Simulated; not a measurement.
# AlGaSiH (doublet): relaxing a cheap start

Aim: relax a generated start of AlGaSiH (doublet) and see which bonds hold.

Computed with an electronic-structure code, Gaussian basis. Level: UKS PBE0/def2-TZVP.

## (1) The starting structure

4 atoms, charge 0, spin multiplicity 2.

Atoms are counted from 1 here; the program's logs count them from 0.

Bond lengths: Al1–Si2 2.424 Å, Si2–Ga3 2.612 Å. Angles: Al1–Si2–Ga3 116.3°.

As a file:

```
Al   -2.6069    1.1683    0.0069
Si   -1.0992   -0.7300   -0.0042
Ga    1.4543   -0.1793   -0.0011
H    -0.1871    1.4685    0.0085
```

The start was built by rule and, where that kept it together, relaxed with GFN2-xTB. Sticks and bond lists go by distance. No spin-orbit coupling is included. 

## (2) The run

in.yaml

```yaml
crystal:
  periodic: [false, false, false]
  atoms:
    - {symbol: Al, position_ang: [-2.606885, 1.168257, 0.006889]}
    - {symbol: Si, position_ang: [-1.099206, -0.730018, -0.004178]}
    - {symbol: Ga, position_ang: [1.454298, -0.179261, -0.001106]}
    - {symbol: H, position_ang: [-0.187058, 1.468518, 0.008516]}
basis:
  gaussian: {orbitals: def2-TZVP}
magnetization: {spin_polarized: true, initial_magnetization: 1}
hamiltonian: {xc: pbe0}
relax: {f_tol: 0.004, max_steps: 80}
```

On the command line:

```bash
dft run in.yaml --threads 1 --pin off --events-out ev --progress --plain --max-ram 2176MiB
```

What it wrote:

```text
Functional definition: PBE0
  name "PBE0"
  cite "Adamo & Barone, J. Chem. Phys. 110, 6158 (1999) doi:10.1063/1.478522"
  cite "Perdew, Burke & Ernzerhof, Phys. Rev. Lett. 77, 3865 (1996) doi:10.1103/PhysRevLett.77.3865"
  parent pbe
  parameter a = 0.25
  parameter kappa = 0.804
  parameter beta = 0.06672455060314922
  exchange = (1 - a)*pbe_x(kappa = kappa, mu = beta*pi^2/3) + a*exact_x
  correlation = pbe_c(beta = beta)
1004 factors; their error is unknown
mean field evaluation 1: about -66850.5261 eV, gradient 1.6e1 eV
mean field evaluation 2: about -66848.1830 eV, gradient 2.5e1 eV
mean field evaluation 4: about -66852.1669 eV, gradient 1.5e0 eV
mean field evaluation 8: about -66852.4292 eV, gradient 1.5e-1 eV
mean field evaluation 16: about -66852.4295 eV, gradient 7.5e-4 eV
mean field evaluation 32: about -66852.4524 eV, gradient 7.7e-2 eV
mean field evaluation 64: about -66852.4295 eV, gradient 1.5e-6 eV
mean field evaluation 96: about -66852.4401 eV, gradient 7.7e-1 eV
mean field -66852.45292752 eV, -2456.7823308663 hartree, gradient 4.7e-6 eV, S^2 0.775874; 12 other end points of the search recorded, 0 dependent functions left out
the calculation of the forces begins
reference -66852.45295231 eV, -2456.7823317772 hartree; 30, 29 occupied and 98, 99 virtual orbitals, 1004 factors
WARN: the results are in doubt because the forces break the atoms' symmetry
relax step   1: F+E_penalty+E_count = -66852.45292752 eV  Δ(F+E_penalty+E_count) = +0.000e0 eV  max|allowed force component| = 1.743e0 eV/Å  Δτ_max = 0.0000 Å  (425 SCF iters, accepted)
these checks for a lower state are left out or cut short: starts, cluster_reference, orbital_swaps, neighbouring_geometries, increment
1004 factors; their error is unknown
mean field -66853.06667102 eV, -2456.8048855240 hartree, gradient 3.5e-6 eV, S^2 0.774351; 0 other end points of the search recorded, 0 dependent functions left out
the calculation of the forces begins
reference -66853.06669537 eV, -2456.8048864189 hartree; 30, 29 occupied and 98, 99 virtual orbitals, 1004 factors
relax step   2: F+E_penalty+E_count = -66853.06667102 eV  Δ(F+E_penalty+E_count) = -6.137e-1 eV  max|allowed force component| = 1.683e0 eV/Å  Δτ_max = 0.1957 Å  (72 SCF iters, accepted)
these checks for a lower state are left out or cut short: starts, cluster_reference, orbital_swaps, neighbouring_geometries, increment
1004 factors; their error is unknown
mean field evaluation 128: about -66853.5775 eV, gradient 7.0e-2 eV
mean field -66853.57782407 eV, -2456.8236700521 hartree, gradient 4.1e-6 eV, S^2 0.779702; 0 other end points of the search recorded, 0 dependent functions left out
the calculation of the forces begins
reference -66853.57784804 eV, -2456.8236709328 hartree; 30, 29 occupied and 98, 99 virtual orbitals, 1004 factors
relax step   3: F+E_penalty+E_count = -66853.57782407 eV  Δ(F+E_penalty+E_count) = -5.112e-1 eV  max|allowed force component| = 8.663e-1 eV/Å  Δτ_max = 0.1936 Å  (71 SCF iters, accepted)
these checks for a lower state are left out or cut short: starts, cluster_reference, orbital_swaps, neighbouring_geometries, increment
1004 factors; their error is unknown
mean field -66853.57702804 eV, -2456.8236407984 hartree, gradient 9.7e-6 eV, S^2 0.758036; 0 other end points of the search recorded, 0 dependent functions left out
the calculation of the forces begins
reference -66853.57705228 eV, -2456.8236416891 hartree; 30, 29 occupied and 98, 99 virtual orbitals, 1004 factors
relax step   4: F+E_penalty+E_count = -66853.57702804 eV  Δ(F+E_penalty+E_count) = +7.960e-4 eV  max|allowed force component| = 1.746e0 eV/Å  Δτ_max = 0.1539 Å  (84 SCF iters, rejected (line search))
these checks for a lower state are left out or cut short: starts, cluster_reference, orbital_swaps, neighbouring_geometries, increment
1004 factors; their error is unknown
mean field evaluation 160: about -66853.6524 eV, gradient 1.6e-1 eV
mean field -66853.66062459 eV, -2456.8267129150 hartree, gradient 1.0e-8 eV, S^2 0.757591; 0 other end points of the search recorded, 0 dependent functions left out
the calculation of the forces begins
reference -66853.66064873 eV, -2456.8267138021 hartree; 30, 29 occupied and 98, 99 virtual orbitals, 1004 factors
relax step   5: F+E_penalty+E_count = -66853.66062459 eV  Δ(F+E_penalty+E_count) = -8.280e-2 eV  max|allowed force component| = 3.508e-1 eV/Å  Δτ_max = 0.0769 Å  (147 SCF iters, accepted)
these checks for a lower state are left out or cut short: starts, cluster_reference, orbital_swaps, neighbouring_geometries, increment
1004 factors; their error is unknown
mean field evaluation 192: about -66853.6768 eV, gradient 4.8e-6 eV
mean field -66853.67683025 eV, -2456.8273084621 hartree, gradient 4.8e-6 eV, S^2 0.756454; 0 other end points of the search recorded, 0 dependent functions left out
the calculation of the forces begins
reference -66853.67685476 eV, -2456.8273093626 hartree; 30, 29 occupied and 98, 99 virtual orbitals, 1004 factors
relax step   6: F+E_penalty+E_count = -66853.67683025 eV  Δ(F+E_penalty+E_count) = -1.621e-2 eV  max|allowed force component| = 3.600e-1 eV/Å  Δτ_max = 0.0973 Å  (67 SCF iters, accepted)
these checks for a lower state are left out or cut short: starts, cluster_reference, orbital_swaps, neighbouring_geometries, increment
1004 factors; their error is unknown
mean field -66853.69111469 eV, -2456.8278334055 hartree, gradient 5.6e-6 eV, S^2 0.756610; 0 other end points of the search recorded, 0 dependent functions left out
the calculation of the forces begins
reference -66853.69113935 eV, -2456.8278343117 hartree; 30, 29 occupied and 98, 99 virtual orbitals, 1004 factors
relax step   7: F+E_penalty+E_count = -66853.69111469 eV  Δ(F+E_penalty+E_count) = -1.428e-2 eV  max|allowed force component| = 1.234e-1 eV/Å  Δτ_max = 0.0592 Å  (70 SCF iters, accepted)
these checks for a lower state are left out or cut short: starts, cluster_reference, orbital_swaps, neighbouring_geometries, increment
1004 factors; their error is unknown
mean field -66853.69526400 eV, -2456.8279858899 hartree, gradient 5.2e-6 eV, S^2 0.756904; 0 other end points of the search recorded, 0 dependent functions left out
the calculation of the forces begins
reference -66853.69528897 eV, -2456.8279868073 hartree; 30, 29 occupied and 98, 99 virtual orbitals, 1004 factors
relax step   8: F+E_penalty+E_count = -66853.69526400 eV  Δ(F+E_penalty+E_count) = -4.149e-3 eV  max|allowed force component| = 4.173e-2 eV/Å  Δτ_max = 0.0692 Å  (65 SCF iters, accepted)
these checks for a lower state are left out or cut short: starts, cluster_reference, orbital_swaps, neighbouring_geometries, increment
1004 factors; their error is unknown
mean field evaluation 224: about -66853.6974 eV, gradient 2.6e-5 eV
mean field -66853.69735914 eV, -2456.8280628849 hartree, gradient 7.0e-6 eV, S^2 0.758613; 0 other end points of the search recorded, 0 dependent functions left out
the calculation of the forces begins
reference -66853.69738435 eV, -2456.8280638113 hartree; 30, 29 occupied and 98, 99 virtual orbitals, 1004 factors
relax step   9: F+E_penalty+E_count = -66853.69735914 eV  Δ(F+E_penalty+E_count) = -2.095e-3 eV  max|allowed force component| = 3.079e-2 eV/Å  Δτ_max = 0.0578 Å  (66 SCF iters, accepted)
these checks for a lower state are left out or cut short: starts, cluster_reference, orbital_swaps, neighbouring_geometries, increment
1004 factors; their error is unknown
mean field -66853.69929079 eV, -2456.8281338715 hartree, gradient 4.3e-6 eV, S^2 0.760240; 0 other end points of the search recorded, 0 dependent functions left out
the calculation of the forces begins
reference -66853.69931611 eV, -2456.8281348020 hartree; 30, 29 occupied and 98, 99 virtual orbitals, 1004 factors
relax step  10: F+E_penalty+E_count = -66853.69929079 eV  Δ(F+E_penalty+E_count) = -1.932e-3 eV  max|allowed force component| = 5.695e-2 eV/Å  Δτ_max = 0.0468 Å  (67 SCF iters, accepted)
these checks for a lower state are left out or cut short: starts, cluster_reference, orbital_swaps, neighbouring_geometries, increment
1004 factors; their error is unknown
mean field -66853.69931949 eV, -2456.8281349262 hartree, gradient 1.5e-5 eV, S^2 0.769894; 0 other end points of the search recorded, 0 dependent functions left out
the calculation of the forces begins
reference -66853.69934513 eV, -2456.8281358686 hartree; 30, 29 occupied and 98, 99 virtual orbitals, 1004 factors
relax step  11: F+E_penalty+E_count = -66853.69931949 eV  Δ(F+E_penalty+E_count) = -2.870e-5 eV  max|allowed force component| = 3.038e-1 eV/Å  Δτ_max = 0.1952 Å  (72 SCF iters, accepted)
these checks for a lower state are left out or cut short: starts, cluster_reference, orbital_swaps, neighbouring_geometries, increment
1004 factors; their error is unknown
mean field evaluation 256: about -66853.7309 eV, gradient 2.6e-5 eV
mean field -66853.73086061 eV, -2456.8292940410 hartree, gradient 7.2e-6 eV, S^2 0.780809; 0 other end points of the search recorded, 0 dependent functions left out
the calculation of the forces begins
reference -66853.73088598 eV, -2456.8292949733 hartree; 30, 29 occupied and 98, 99 virtual orbitals, 1004 factors
relax step  12: F+E_penalty+E_count = -66853.73086061 eV  Δ(F+E_penalty+E_count) = -3.154e-2 eV  max|allowed force component| = 2.667e-1 eV/Å  Δτ_max = 0.1997 Å  (70 SCF iters, accepted)
these checks for a lower state are left out or cut short: starts, cluster_reference, orbital_swaps, neighbouring_geometries, increment
1004 factors; their error is unknown
mean field -66853.77328049 eV, -2456.8308529430 hartree, gradient 9.5e-6 eV, S^2 0.773578; 0 other end points of the search recorded, 0 dependent functions left out
the calculation of the forces begins
reference -66853.77330580 eV, -2456.8308538730 hartree; 30, 29 occupied and 98, 99 virtual orbitals, 1004 factors
relax step  13: F+E_penalty+E_count = -66853.77328049 eV  Δ(F+E_penalty+E_count) = -4.242e-2 eV  max|allowed force component| = 4.838e-1 eV/Å  Δτ_max = 0.1990 Å  (72 SCF iters, accepted)
these checks for a lower state are left out or cut short: starts, cluster_reference, orbital_swaps, neighbouring_geometries, increment
1004 factors; their error is unknown
mean field -66853.84415023 eV, -2456.8334573579 hartree, gradient 6.0e-6 eV, S^2 0.768328; 0 other end points of the search recorded, 0 dependent functions left out
the calculation of the forces begins
reference -66853.84417563 eV, -2456.8334582914 hartree; 30, 29 occupied and 98, 99 virtual orbitals, 1004 factors
relax step  14: F+E_penalty+E_count = -66853.84415023 eV  Δ(F+E_penalty+E_count) = -7.087e-2 eV  max|allowed force component| = 5.900e-1 eV/Å  Δτ_max = 0.1973 Å  (95 SCF iters, accepted)
these checks for a lower state are left out or cut short: starts, cluster_reference, orbital_swaps, neighbouring_geometries, increment
1004 factors; their error is unknown
mean field evaluation 288: about -66853.6977 eV, gradient 2.0e-1 eV
mean field -66853.93733875 eV, -2456.8368819727 hartree, gradient 1.5e-5 eV, S^2 0.768808; 0 other end points of the search recorded, 0 dependent functions left out
the calculation of the forces begins
reference -66853.93736385 eV, -2456.8368828950 hartree; 30, 29 occupied and 98, 99 virtual orbitals, 1004 factors
relax step  15: F+E_penalty+E_count = -66853.93733875 eV  Δ(F+E_penalty+E_count) = -9.319e-2 eV  max|allowed force component| = 2.097e-1 eV/Å  Δτ_max = 0.1947 Å  (58 SCF iters, accepted)
these checks for a lower state are left out or cut short: starts, cluster_reference, orbital_swaps, neighbouring_geometries, increment
1004 factors; their error is unknown
mean field -66853.95460007 eV, -2456.8375163145 hartree, gradient 2.2e-5 eV, S^2 0.774535; 0 other end points of the search recorded, 0 dependent functions left out
the calculation of the forces begins
reference -66853.95462484 eV, -2456.8375172247 hartree; 30, 29 occupied and 98, 99 virtual orbitals, 1004 factors
relax step  16: F+E_penalty+E_count = -66853.95460007 eV  Δ(F+E_penalty+E_count) = -1.726e-2 eV  max|allowed force component| = 1.481e-1 eV/Å  Δτ_max = 0.1920 Å  (75 SCF iters, accepted)
these checks for a lower state are left out or cut short: starts, cluster_reference, orbital_swaps, neighbouring_geometries, increment
1004 factors; their error is unknown
mean field -66853.95815547 eV, -2456.8376469733 hartree, gradient 2.3e-5 eV, S^2 0.770874; 0 other end points of the search recorded, 0 dependent functions left out
the calculation of the forces begins
reference -66853.95818027 eV, -2456.8376478846 hartree; 30, 29 occupied and 98, 99 virtual orbitals, 1004 factors
relax step  17: F+E_penalty+E_count = -66853.95815547 eV  Δ(F+E_penalty+E_count) = -3.555e-3 eV  max|allowed force component| = 4.820e-2 eV/Å  Δτ_max = 0.0396 Å  (55 SCF iters, accepted)
these checks for a lower state are left out or cut short: starts, cluster_reference, orbital_swaps, neighbouring_geometries, increment
1004 factors; their error is unknown
mean field evaluation 320: about -66853.9586 eV, gradient 1.0e-5 eV
mean field -66853.95863377 eV, -2456.8376645502 hartree, gradient 1.0e-5 eV, S^2 0.771291; 0 other end points of the search recorded, 0 dependent functions left out
the calculation of the forces begins
reference -66853.95865857 eV, -2456.8376654618 hartree; 30, 29 occupied and 98, 99 virtual orbitals, 1004 factors
relax step  18: F+E_penalty+E_count = -66853.95863377 eV  Δ(F+E_penalty+E_count) = -4.783e-4 eV  max|allowed force component| = 2.124e-2 eV/Å  Δτ_max = 0.0125 Å  (56 SCF iters, accepted)
these checks for a lower state are left out or cut short: starts, cluster_reference, orbital_swaps, neighbouring_geometries, increment
1004 factors; their error is unknown
mean field -66853.95890658 eV, -2456.8376745758 hartree, gradient 1.0e-6 eV, S^2 0.771913; 0 other end points of the search recorded, 0 dependent functions left out
the calculation of the forces begins
reference -66853.95893134 eV, -2456.8376754858 hartree; 30, 29 occupied and 98, 99 virtual orbitals, 1004 factors
relax step  19: F+E_penalty+E_count = -66853.95890658 eV  Δ(F+E_penalty+E_count) = -2.728e-4 eV  max|allowed force component| = 9.672e-3 eV/Å  Δτ_max = 0.0108 Å  (88 SCF iters, accepted)
these checks for a lower state are left out or cut short: starts, cluster_reference, orbital_swaps, neighbouring_geometries, increment
1004 factors; their error is unknown
mean field -66853.95907104 eV, -2456.8376806195 hartree, gradient 1.3e-6 eV, S^2 0.772172; 0 other end points of the search recorded, 0 dependent functions left out
the calculation of the forces begins
reference -66853.95909576 eV, -2456.8376815280 hartree; 30, 29 occupied and 98, 99 virtual orbitals, 1004 factors
relax step  20: F+E_penalty+E_count = -66853.95907104 eV  Δ(F+E_penalty+E_count) = -1.645e-4 eV  max|allowed force component| = 5.066e-3 eV/Å  Δτ_max = 0.0139 Å  (113 SCF iters, accepted)
these checks for a lower state are left out or cut short: starts, cluster_reference, orbital_swaps, neighbouring_geometries, increment
1004 factors; their error is unknown
mean field evaluation 352: about -66853.9591 eV, gradient 2.1e-5 eV
mean field -66853.95909400 eV, -2456.8376814636 hartree, gradient 2.1e-5 eV, S^2 0.772428; 0 other end points of the search recorded, 0 dependent functions left out
the calculation of the forces begins
reference -66853.95911870 eV, -2456.8376823712 hartree; 30, 29 occupied and 98, 99 virtual orbitals, 1004 factors
relax step  21: F+E_penalty+E_count = -66853.95909400 eV  Δ(F+E_penalty+E_count) = -2.297e-5 eV  max|allowed force component| = 1.698e-3 eV/Å  Δτ_max = 0.0072 Å  (47 SCF iters, accepted)
1004 factors; their error is unknown
mean field evaluation 384: about -66853.9591 eV, gradient 9.0e-5 eV
mean field -66853.95909401 eV, -2456.8376814636 hartree, gradient 2.1e-5 eV, S^2 0.772428; 7 other end points of the search recorded, 0 dependent functions left out
the calculation of the forces begins
reference -66853.95911870 eV, -2456.8376823712 hartree; 30, 29 occupied and 98, 99 virtual orbitals, 1004 factors
Total energy: -66853.95911870 eV, -2456.8376823712 hartree
Atom 0 at    -2.030479     1.013497    -0.728291 Å, force    -0.000177    -0.000257    -0.000371 eV/Å
Atom 1 at    -0.923968    -0.363380     0.767381 Å, force    -0.001698    -0.000119     0.001062 eV/Å
Atom 2 at     1.113180    -0.123225    -0.738988 Å, force     0.001296     0.000331    -0.001115 eV/Å
Atom 3 at    -0.597584     1.200603     0.710019 Å, force     0.000579     0.000045     0.000423 eV/Å
Dipole moment:     0.018168     0.065405    -0.288851 e Å
```

It took 13 min on 1 thread of Arm Neoverse N1, shared host; peak memory 0.56 GiB.

Relaxation path:

| step | energy from step 1 (eV) | largest force component (eV/Å) |
| --- | --- | --- |
| 1 | 0.0000 | 1.7434 |
| 2 | -0.6137 | 1.6832 |
| 3 | -1.1249 | 0.8663 |
| 4 | -1.1241 | 1.7461 |
| 5 | -1.2077 | 0.3508 |
| 6 | -1.2239 | 0.3600 |
| 7 | -1.2382 | 0.1234 |
| 8 | -1.2423 | 0.0417 |
| 9 | -1.2444 | 0.0308 |
| 10 | -1.2464 | 0.0569 |
| 11 | -1.2464 | 0.3038 |
| 12 | -1.2779 | 0.2667 |
| 13 | -1.3204 | 0.4838 |
| 14 | -1.3912 | 0.5900 |
| 15 | -1.4844 | 0.2097 |
| 16 | -1.5017 | 0.1481 |
| 17 | -1.5052 | 0.0482 |
| 18 | -1.5057 | 0.0212 |
| 19 | -1.5060 | 0.0097 |
| 20 | -1.5061 | 0.0051 |
| 21 | -1.5062 | 0.0017 |

Close pairs (by a distance rule), those that changed most:

| bond | before (Å) | after (Å) | change (Å) |
| --- | --- | --- | --- |
| Si2–H4 | 2.380 | 1.599 | -0.782 |
| Al1–Si2 | 2.424 | 2.315 | -0.110 |
| Si2–Ga3 | 2.612 | 2.545 | -0.067 |

Mulliken charges at the end point, from the report:

| atom | value (e) |
| --- | --- |
| Al1 | 0.09 |
| Si2 | -0.27 |
| Ga3 | 0.15 |
| H4 | 0.03 |

At the end: Bond lengths: Al1–Si2 2.315 Å, Si2–Ga3 2.545 Å, Si2–H4 1.599 Å. Angles: Al1–Si2–Ga3 86.8°, Al1–Si2–H4 59.5°, Ga3–Si2–H4 73.9°.

## (3) Summary of results

| quantity | value |
| --- | --- |
| steps | 21 |
| energy gained | 1.506 eV |
| shift from the start (rms) | 0.867 Å |
| total energy | -66853.9591 eV |
| dipole moment | 1.43 D |
| ⟨S²⟩ | 0.772 |

By distance, Si2–H4 formed. Si2–H4 went from 2.380 to 1.599 Å. No vibrations were run, so this is a stationary point, not a proven minimum, and this spin need not be the ground state's.
